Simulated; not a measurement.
# SnSe2: properties of a relaxed candidate, part 4 of 4

This session takes a relaxed cell of SnSe2 and sets out to compute bands, density of states and charges, tighten the relaxation, compute its phonons and get its elastic tensor.

DFT PBE+D3(BJ), scalar-relativistic, plane waves, PAW. Earlier steps stand in the parts before.

## 6. Strained cells: the elastic tensor

File input.yaml:

```yaml
crystal:
  lattice:
    - [3.3194463836, -1.9164922028, 0.0247332311]
    - [3.3194463836, 1.9164922028, 0.0247332311]
    - [-2.2636765614, 0.0, 6.1770270651]
  atoms:
    - { symbol: Sn, position: [0.5, 0.5, 0.5] }
    - { symbol: Se, position: [0.7475032904, 0.7475032904, 0.2429821936] }
    - { symbol: Se, position: [0.2524967096, 0.2524967096, 0.7570178064] }
basis:
  ecutwfc: 420
kpoints:
  mp_grid: { grid: [12, 12, 6] }
hamiltonian:
  xc: pbe
  dispersion: d3bj
scf:
  occupations: { method: gaussian, width: 0.01 }
output:
  forces: true
  stress: true
  eigenvalues: true
elastic:
  mode: relaxed_ion
  stencil: two_point
```

The run is started by

```console
dft run input.yaml --threads 1 --pin off --max-ram 2560MiB --backend cpu --events-out ev --progress --plain --runs-dir out
```

What it wrote:

```text
Warning: RAYON_NUM_THREADS=1 ignored (pool sized by the plan → 1); use --threads N
Engine: dft, aarch64-unknown-linux-gnu
Pseudopotentials: kind: paw
Pseudopotential: Sn, paw, valence charge 14, recommended cutoff 420 eV (normal), Sn.paw
Pseudopotential: Se, paw, valence charge 16, recommended cutoff 420 eV (normal), Se.paw
Functional definition: PBE
  parameter kappa = 0.804
  parameter beta = 0.06672455060314922
  exchange = pbe_x(kappa = kappa, mu = beta*pi^2/3)
  correlation = pbe_c(beta = beta)
Crystal: 3 atoms, lattice volume = 78.807 Å³
Basis set: ecut = 420 eV, 1521 PW (Γ), exchange–correlation on 54×54×90 points (8 copies of the dense FFT grid, shifted against one another)
Bands: 28, of which v1, the nominal top of the filled ones, is band 23 counted from 1 (22 counted from 0)
Symmetry: 4 space group operations
Space group: C2/m (ITA 12), of the structure as read, at distance tolerance 4.3e-5 Å
k-points: 242 of 864
Non-local potential: Sn, projectors of the file, l = 0: 2, l = 1: 2, l = 2: 2, l = 3: 2
Non-local potential: Se, projectors of the file, l = 0: 2, l = 1: 2, l = 2: 3, l = 3: 1
PAW form: soft (Blöchl's): semilocal exchange-correlation on the pseudo side does not see the compensation charge
PAW one-centre angular grid: Sn, 590 points (default); XC on 64 Gauss nodes
PAW one-centre angular grid: Se, 590 points (default); XC on 64 Gauss nodes
Initial density: superposition of atomic densities (neutral atoms: chi_scale 0, normalization atom), corrected by the library's trained network
Initial wavefunctions: pseudopotential atomic-orbital guess
Functional: x = pbe(κ = 0.804, μ = 0.2195149727645171), c = pbe(β = 0.06672455060314922)
SCF iter   1: F=—  HF=-16964.385302 eV  |F-HF|=—  |Δ(HF+E_count)|=         —  Δρ=1.49e-3  dr2=1.68e-3  ethr=1.77e-3  ⟨swp⟩=6.7  Hψ=30367  notcnv=0
preconditioner: auto → Resta (q_TF=auto, 2.494 Å⁻¹)  ε∞=2.8  [insulator: Δε(μ)=0.098 eV  Ē_g=16.019 eV  σ=0.010 eV  W_gap=1.00  n_scr=22 (ndim 8)  ℏωp=21.3 eV  f_vac=0.068  D(μ)=0.00/eV (n_scr^D=0)  ε∞_Penn≈2.8]
SCF iter   2: F=—  HF=-16964.384446 eV  |F-HF|=—  |Δ(HF+E_count)|=   8.55e-4  Δρ=7.29e-4  dr2=3.89e-4  ethr=3.64e-6  ⟨swp⟩=2.1  Hψ=15283  notcnv=0  defer=241
SCF iter   3: F=—  HF=-16964.384530 eV  |F-HF|=—  |Δ(HF+E_count)|=   8.40e-5  Δρ=3.31e-4  dr2=6.59e-5  ethr=8.45e-7  ⟨swp⟩=2.0  Hψ=13069  notcnv=0  defer=241
SCF iter   4: F=—  HF=-16964.384555 eV  |F-HF|=—  |Δ(HF+E_count)|=   2.43e-5  Δρ=1.03e-4  dr2=8.81e-6  ethr=1.43e-7  ⟨swp⟩=2.6  Hψ=10301  notcnv=0  defer=241
SCF iter   5: F=—  HF=-16964.384558 eV  |F-HF|=—  |Δ(HF+E_count)|=   3.35e-6  Δρ=2.34e-5  dr2=8.72e-7  ethr=1.92e-8  ⟨swp⟩=2.0  Hψ=9681  notcnv=0  defer=241
SCF iter   6: F=—  HF=-16964.384559 eV  |F-HF|=—  |Δ(HF+E_count)|=   8.65e-7  Δρ=9.99e-6  dr2=1.09e-7  ethr=1.89e-9  ⟨swp⟩=2.0  Hψ=12101  notcnv=0  defer=241
SCF iter   7: F=—  HF=-16964.384559 eV  |F-HF|=—  |Δ(HF+E_count)|=   2.23e-7  Δρ=2.42e-6  dr2=5.33e-9  ethr=2.36e-10  ⟨swp⟩=2.0  Hψ=12101  notcnv=0  defer=241
SCF iter   8: F=—  HF=-16964.384559 eV  |F-HF|=—  |Δ(HF+E_count)|=   1.41e-8  Δρ=1.05e-6  dr2=7.22e-10  ethr=1.16e-11  ⟨swp⟩=2.0  Hψ=9681  notcnv=0  defer=241
SCF iter   9: F=—  HF=-16964.384559 eV  |F-HF|=—  |Δ(HF+E_count)|=  7.79e-10  Δρ=1.18e-7  dr2=1.30e-11  ethr=1.57e-12  ⟨swp⟩=2.0  Hψ=12101  notcnv=0  defer=241
SCF iter  10: F=—  HF=-16964.384559 eV  |F-HF|=—  |Δ(HF+E_count)|=  6.55e-11  Δρ=2.37e-8  dr2=4.84e-13  ethr=2.83e-14 (applied; sched 1.00e-12)  ⟨swp⟩=3.2  Hψ=13103  notcnv=0  defer=241
SCF iter  11: F=-16964.384559 eV  HF=-16964.384559 eV  |F-HF|=3.64e-12  |Δ(HF+E_count)|=  3.64e-12  Δρ=4.17e-9  dr2=2.22e-14  ethr=1.00e-12  ⟨swp⟩=8.4  Hψ=29635  notcnv=0
SCF 1 converged in 11 iterations: F = -16964.384559 eV  dr2 = 2.22e-14
relax step   1: F+E_penalty+E_count = -16964.38455902 eV  Δ(F+E_penalty+E_count) = +0.000e0 eV  max|allowed force component| = 4.202e-4 eV/Å  Δτ_max = 0.0000 Å  (11 SCF iters, accepted)
Initial density: handed on by an earlier stage of this run
Initial wavefunctions: pseudopotential atomic-orbital guess (no wavefunctions were taken with the density)
iter 1 solved again at ethr=2.03e-6 eV; its pass at ethr=3.10e-3 eV (dr2=9.34e-4 eV) is discarded
SCF iter   1: F=—  HF=-16964.384878 eV  |F-HF|=—  |Δ(HF+E_count)|=         —  Δρ=1.21e-3  dr2=7.78e-4  ethr=2.03e-6  ⟨swp⟩=2.1  Hψ=44602  notcnv=0
preconditioner: auto → Resta (q_TF=auto, 2.494 Å⁻¹)  ε∞=2.8  [insulator: Δε(μ)=0.084 eV  Ē_g=16.034 eV  σ=0.010 eV  W_gap=1.00  n_scr=22 (ndim 8)  ℏωp=21.3 eV  f_vac=0.070  D(μ)=0.00/eV (n_scr^D=0)  ε∞_Penn≈2.8]
SCF iter   2: F=—  HF=-16964.384587 eV  |F-HF|=—  |Δ(HF+E_count)|=   2.91e-4  Δρ=4.96e-4  dr2=8.90e-5  ethr=1.69e-6  ⟨swp⟩=2.1  Hψ=9649  notcnv=0
SCF iter   3: F=—  HF=-16964.384556 eV  |F-HF|=—  |Δ(HF+E_count)|=   3.16e-5  Δρ=6.06e-5  dr2=9.00e-7  ethr=1.93e-7  ⟨swp⟩=2.0  Hψ=13503  notcnv=0
SCF iter   4: F=—  HF=-16964.384559 eV  |F-HF|=—  |Δ(HF+E_count)|=   2.72e-6  Δρ=1.92e-5  dr2=2.36e-7  ethr=1.96e-9  ⟨swp⟩=2.0  Hψ=12342  notcnv=0
SCF iter   5: F=—  HF=-16964.384559 eV  |F-HF|=—  |Δ(HF+E_count)|=   5.27e-7  Δρ=3.58e-6  dr2=8.88e-9  ethr=5.14e-10  ⟨swp⟩=2.0  Hψ=12342  notcnv=0
SCF iter   6: F=—  HF=-16964.384559 eV  |F-HF|=—  |Δ(HF+E_count)|=   9.15e-9  Δρ=1.23e-6  dr2=1.24e-9  ethr=1.93e-11  ⟨swp⟩=2.0  Hψ=12342  notcnv=0
SCF iter   7: F=—  HF=-16964.384559 eV  |F-HF|=—  |Δ(HF+E_count)|=  2.40e-10  Δρ=3.17e-7  dr2=9.03e-11  ethr=2.68e-12  ⟨swp⟩=2.0  Hψ=12342  notcnv=0
SCF iter   8: F=—  HF=-16964.384559 eV  |F-HF|=—  |Δ(HF+E_count)|=  4.37e-11  Δρ=1.00e-7  dr2=9.56e-12  ethr=1.96e-13 (applied; sched 1.00e-12)  ⟨swp⟩=2.0  Hψ=9889  notcnv=0
SCF iter   9: F=—  HF=-16964.384559 eV  |F-HF|=—  |Δ(HF+E_count)|=  1.82e-11  Δρ=1.94e-8  dr2=3.48e-13  ethr=2.08e-14 (applied; sched 1.00e-12)  ⟨swp⟩=2.0  Hψ=8712  notcnv=0
SCF iter  10: F=-16964.384559 eV  HF=-16964.384559 eV  |F-HF|=3.64e-12  |Δ(HF+E_count)|=    0.00e0  Δρ=3.81e-9  dr2=1.56e-14  ethr=1.00e-12  ⟨swp⟩=4.8  Hψ=24195  notcnv=0
SCF 2 converged in 10 iterations: F = -16964.384559 eV  dr2 = 1.56e-14
relax step   2: F+E_penalty+E_count = -16964.38455906 eV  Δ(F+E_penalty+E_count) = -4.574e-8 eV  max|allowed force component| = 4.171e-4 eV/Å  Δτ_max = 0.0002 Å  (10 SCF iters, accepted)
Initial wavefunctions: those handed on with the density
iter 1 solved again at ethr=2.48e-11 eV; its pass at ethr=3.10e-3 eV (dr2=1.14e-8 eV) is discarded
SCF iter   1: F=—  HF=-16964.384561 eV  |F-HF|=—  |Δ(HF+E_count)|=         —  Δρ=3.16e-6  dr2=7.98e-9  ethr=2.48e-11  ⟨swp⟩=2.0  Hψ=32700  notcnv=0
preconditioner: auto → Resta (q_TF=auto, 2.494 Å⁻¹)  ε∞=2.8  [insulator: Δε(μ)=0.086 eV  Ē_g=16.035 eV  σ=0.010 eV  W_gap=1.00  n_scr=22 (ndim 8)  ℏωp=21.3 eV  f_vac=0.070  D(μ)=0.00/eV (n_scr^D=0)  ε∞_Penn≈2.8]
SCF iter   2: F=—  HF=-16964.384559 eV  |F-HF|=—  |Δ(HF+E_count)|=   2.13e-6  Δρ=1.41e-6  dr2=1.35e-9  ethr=1.73e-11  ⟨swp⟩=2.0  Hψ=8442  notcnv=0
SCF iter   3: F=—  HF=-16964.384559 eV  |F-HF|=—  |Δ(HF+E_count)|=  2.76e-10  Δρ=3.68e-7  dr2=1.33e-10  ethr=2.93e-12  ⟨swp⟩=2.0  Hψ=8432  notcnv=0
SCF iter   4: F=—  HF=-16964.384559 eV  |F-HF|=—  |Δ(HF+E_count)|=  3.64e-12  Δρ=1.14e-7  dr2=1.16e-11  ethr=2.89e-13 (applied; sched 1.00e-12)  ⟨swp⟩=2.0  Hψ=12102  notcnv=0
SCF iter   5: F=—  HF=-16964.384559 eV  |F-HF|=—  |Δ(HF+E_count)|=  3.64e-12  Δρ=4.35e-8  dr2=1.61e-12  ethr=2.51e-14 (applied; sched 1.00e-12)  ⟨swp⟩=2.0  Hψ=12102  notcnv=0  defer=24
SCF iter   6: F=—  HF=-16964.384559 eV  |F-HF|=—  |Δ(HF+E_count)|=  3.64e-12  Δρ=1.14e-8  dr2=1.18e-13  ethr=3.49e-15 (applied; sched 1.00e-12)  ⟨swp⟩=2.2  Hψ=10912  notcnv=0  defer=240
SCF iter   7: F=-16964.384559 eV  HF=-16964.384559 eV  |F-HF|=0.00e0  |Δ(HF+E_count)|=  3.64e-12  Δρ=3.71e-9  dr2=8.33e-15  ethr=1.00e-12  ⟨swp⟩=4.1  Hψ=21810  notcnv=0
SCF 3 converged in 7 iterations: F = -16964.384559 eV  dr2 = 8.33e-15
relax step   3: F+E_penalty+E_count = -16964.38455908 eV  Δ(F+E_penalty+E_count) = -1.689e-8 eV  max|allowed force component| = 7.108e-5 eV/Å  Δτ_max = 0.0001 Å  (7 SCF iters, accepted)
[... from here on, the SCF cycles and remarks between the steps are left out ...]
relax step   4: F+E_penalty+E_count = -16964.38455908 eV  Δ(F+E_penalty+E_count) = -8.404e-10 eV  max|allowed force component| = 1.612e-6 eV/Å  Δτ_max = 0.0000 Å  (6 SCF iters, accepted)
relax step   1: F+E_penalty+E_count = -16964.38444554 eV  Δ(F+E_penalty+E_count) = +0.000e0 eV  max|allowed force component| = 1.097e-2 eV/Å  Δτ_max = 0.0000 Å  (11 SCF iters, accepted)
relax step   2: F+E_penalty+E_count = -16964.38445880 eV  Δ(F+E_penalty+E_count) = -1.326e-5 eV  max|allowed force component| = 5.005e-5 eV/Å  Δτ_max = 0.0013 Å  (9 SCF iters, accepted)
relax step   3: F+E_penalty+E_count = -16964.38445880 eV  Δ(F+E_penalty+E_count) = -6.548e-10 eV  max|allowed force component| = 3.877e-7 eV/Å  Δτ_max = 0.0000 Å  (5 SCF iters, accepted)
relax step   1: F+E_penalty+E_count = -16964.38444614 eV  Δ(F+E_penalty+E_count) = +0.000e0 eV  max|allowed force component| = 1.085e-2 eV/Å  Δτ_max = 0.0000 Å  (11 SCF iters, accepted)
relax step   2: F+E_penalty+E_count = -16964.38445912 eV  Δ(F+E_penalty+E_count) = -1.298e-5 eV  max|allowed force component| = 1.070e-4 eV/Å  Δτ_max = 0.0012 Å  (9 SCF iters, accepted)
relax step   3: F+E_penalty+E_count = -16964.38445912 eV  Δ(F+E_penalty+E_count) = -1.535e-9 eV  max|allowed force component| = 2.780e-6 eV/Å  Δτ_max = 0.0000 Å  (5 SCF iters, accepted)
relax step   1: F+E_penalty+E_count = -16964.38444640 eV  Δ(F+E_penalty+E_count) = +0.000e0 eV  max|allowed force component| = 1.100e-2 eV/Å  Δτ_max = 0.0000 Å  (11 SCF iters, accepted)
relax step   2: F+E_penalty+E_count = -16964.38445950 eV  Δ(F+E_penalty+E_count) = -1.310e-5 eV  max|allowed force component| = 3.932e-5 eV/Å  Δτ_max = 0.0012 Å  (9 SCF iters, accepted)
relax step   1: F+E_penalty+E_count = -16964.38444295 eV  Δ(F+E_penalty+E_count) = +0.000e0 eV  max|allowed force component| = 1.088e-2 eV/Å  Δτ_max = 0.0000 Å  (11 SCF iters, accepted)
relax step   2: F+E_penalty+E_count = -16964.38445581 eV  Δ(F+E_penalty+E_count) = -1.286e-5 eV  max|allowed force component| = 1.176e-4 eV/Å  Δτ_max = 0.0012 Å  (9 SCF iters, accepted)
relax step   3: F+E_penalty+E_count = -16964.38445581 eV  Δ(F+E_penalty+E_count) = -1.521e-9 eV  max|allowed force component| = 1.049e-7 eV/Å  Δτ_max = 0.0000 Å  (5 SCF iters, accepted)
relax step   1: F+E_penalty+E_count = -16964.38445493 eV  Δ(F+E_penalty+E_count) = +0.000e0 eV  max|allowed force component| = 2.716e-2 eV/Å  Δτ_max = 0.0000 Å  (10 SCF iters, accepted)
relax step   2: F+E_penalty+E_count = -16964.38452982 eV  Δ(F+E_penalty+E_count) = -7.489e-5 eV  max|allowed force component| = 4.091e-5 eV/Å  Δτ_max = 0.0028 Å  (9 SCF iters, accepted)
relax step   1: F+E_penalty+E_count = -16964.38445851 eV  Δ(F+E_penalty+E_count) = +0.000e0 eV  max|allowed force component| = 2.707e-2 eV/Å  Δτ_max = 0.0000 Å  (10 SCF iters, accepted)
relax step   2: F+E_penalty+E_count = -16964.38453350 eV  Δ(F+E_penalty+E_count) = -7.499e-5 eV  max|allowed force component| = 1.678e-4 eV/Å  Δτ_max = 0.0028 Å  (9 SCF iters, accepted)
relax step   3: F+E_penalty+E_count = -16964.38453351 eV  Δ(F+E_penalty+E_count) = -2.881e-9 eV  max|allowed force component| = 2.874e-7 eV/Å  Δτ_max = 0.0000 Å  (6 SCF iters, accepted)
relax step   1: F+E_penalty+E_count = -16964.38452034 eV  Δ(F+E_penalty+E_count) = +0.000e0 eV  max|allowed force component| = 9.316e-3 eV/Å  Δτ_max = 0.0000 Å  (10 SCF iters, accepted)
relax step   2: F+E_penalty+E_count = -16964.38453949 eV  Δ(F+E_penalty+E_count) = -1.915e-5 eV  max|allowed force component| = 5.491e-3 eV/Å  Δτ_max = 0.0013 Å  (8 SCF iters, accepted)
relax step   3: F+E_penalty+E_count = -16964.38454969 eV  Δ(F+E_penalty+E_count) = -1.019e-5 eV  max|allowed force component| = 1.385e-4 eV/Å  Δτ_max = 0.0018 Å  (8 SCF iters, accepted)
relax step   4: F+E_penalty+E_count = -16964.38454969 eV  Δ(F+E_penalty+E_count) = -6.552e-9 eV  max|allowed force component| = 6.254e-6 eV/Å  Δτ_max = 0.0000 Å  (6 SCF iters, accepted)
relax step   1: F+E_penalty+E_count = -16964.38452034 eV  Δ(F+E_penalty+E_count) = +0.000e0 eV  max|allowed force component| = 9.316e-3 eV/Å  Δτ_max = 0.0000 Å  (10 SCF iters, accepted)
relax step   2: F+E_penalty+E_count = -16964.38454936 eV  Δ(F+E_penalty+E_count) = -2.902e-5 eV  max|allowed force component| = 8.235e-4 eV/Å  Δτ_max = 0.0030 Å  (8 SCF iters, accepted)
relax step   3: F+E_penalty+E_count = -16964.38454754 eV  Δ(F+E_penalty+E_count) = +1.813e-6 eV  max|allowed force component| = 4.593e-3 eV/Å  Δτ_max = 0.0006 Å  (8 SCF iters, rejected (line search))
relax step   4: F+E_penalty+E_count = -16964.38454969 eV  Δ(F+E_penalty+E_count) = -3.351e-7 eV  max|allowed force component| = 1.069e-4 eV/Å  Δτ_max = 0.0003 Å  (8 SCF iters, accepted)
SCF iter   1: F=—  HF=-16964.384552 eV  |F-HF|=—  |Δ(HF+E_count)|=         —  Δρ=2.40e-6  dr2=2.97e-9  ethr=8.41e-11  ⟨swp⟩=7.5  Hψ=64531  notcnv=0  defer=433
SCF iter   2: F=—  HF=-16964.384550 eV  |F-HF|=—  |Δ(HF+E_count)|=   2.11e-6  Δρ=1.25e-6  dr2=8.62e-10  ethr=6.45e-12  ⟨swp⟩=2.0  Hψ=19064  notcnv=0  defer=433
SCF iter   3: F=—  HF=-16964.384550 eV  |F-HF|=—  |Δ(HF+E_count)|=  1.49e-10  Δρ=1.33e-7  dr2=8.38e-12  ethr=1.87e-12  ⟨swp⟩=2.0  Hψ=15263  notcnv=0  defer=433
SCF iter   4: F=—  HF=-16964.384550 eV  |F-HF|=—  |Δ(HF+E_count)|=  7.28e-12  Δρ=4.88e-8  dr2=1.47e-12  ethr=1.82e-14 (applied; sched 1.00e-12)  ⟨swp⟩=2.0  Hψ=21803  notcnv=0  defer=433
SCF iter   5: F=—  HF=-16964.384550 eV  |F-HF|=—  |Δ(HF+E_count)|=    0.00e0  Δρ=1.69e-8  dr2=2.43e-13  ethr=3.20e-15 (applied; sched 1.00e-12)  ⟨swp⟩=2.0  Hψ=21803  notcnv=0  defer=433
SCF iter   6: F=-16964.384550 eV  HF=-16964.384550 eV  |F-HF|=7.28e-12  |Δ(HF+E_count)|=  7.28e-12  Δρ=4.34e-9  dr2=1.78e-14  ethr=1.00e-12  ⟨swp⟩=4.1  Hψ=43925  notcnv=0
SCF 37 converged in 6 iterations: F = -16964.384550 eV  dr2 = 1.78e-14
relax step   5: F+E_penalty+E_count = -16964.38454969 eV  Δ(F+E_penalty+E_count) = -3.991e-9 eV  max|allowed force component| = 3.804e-6 eV/Å  Δτ_max = 0.0000 Å  (6 SCF iters, accepted)
```

It took 15 min on 1 thread of Arm Neoverse V2, shared host.

It was stopped at the time limit.

## 7. Summary of results

What follows sums up all 4 parts.

| quantity | value |
| --- | --- |
| gap | 0.07 eV, indirect on the path |
| Bader charges | Sn +1.25, Se -0.62 e |
| highest frequency on the q mesh (Γ without the LO field) | 244 cm⁻¹ |

**Reading.** Of the projected weight, the top eV of the valence band is Se 4p (97 %), and the lowest eV of the conduction band Se 4p (61 %) and Sn 5s (35 %). The charge transfer is moderate (1.2 e by Bader), and the ELF peak of 0.80 on the Se–Sn line shows directed, polar covalent bonding. On the 2×2×1 q mesh all modes are real. Between the mesh points the interpolation dips to 39i cm⁻¹, which a finer mesh would have to confirm. The q mesh is coarse, so values between its points are rough.
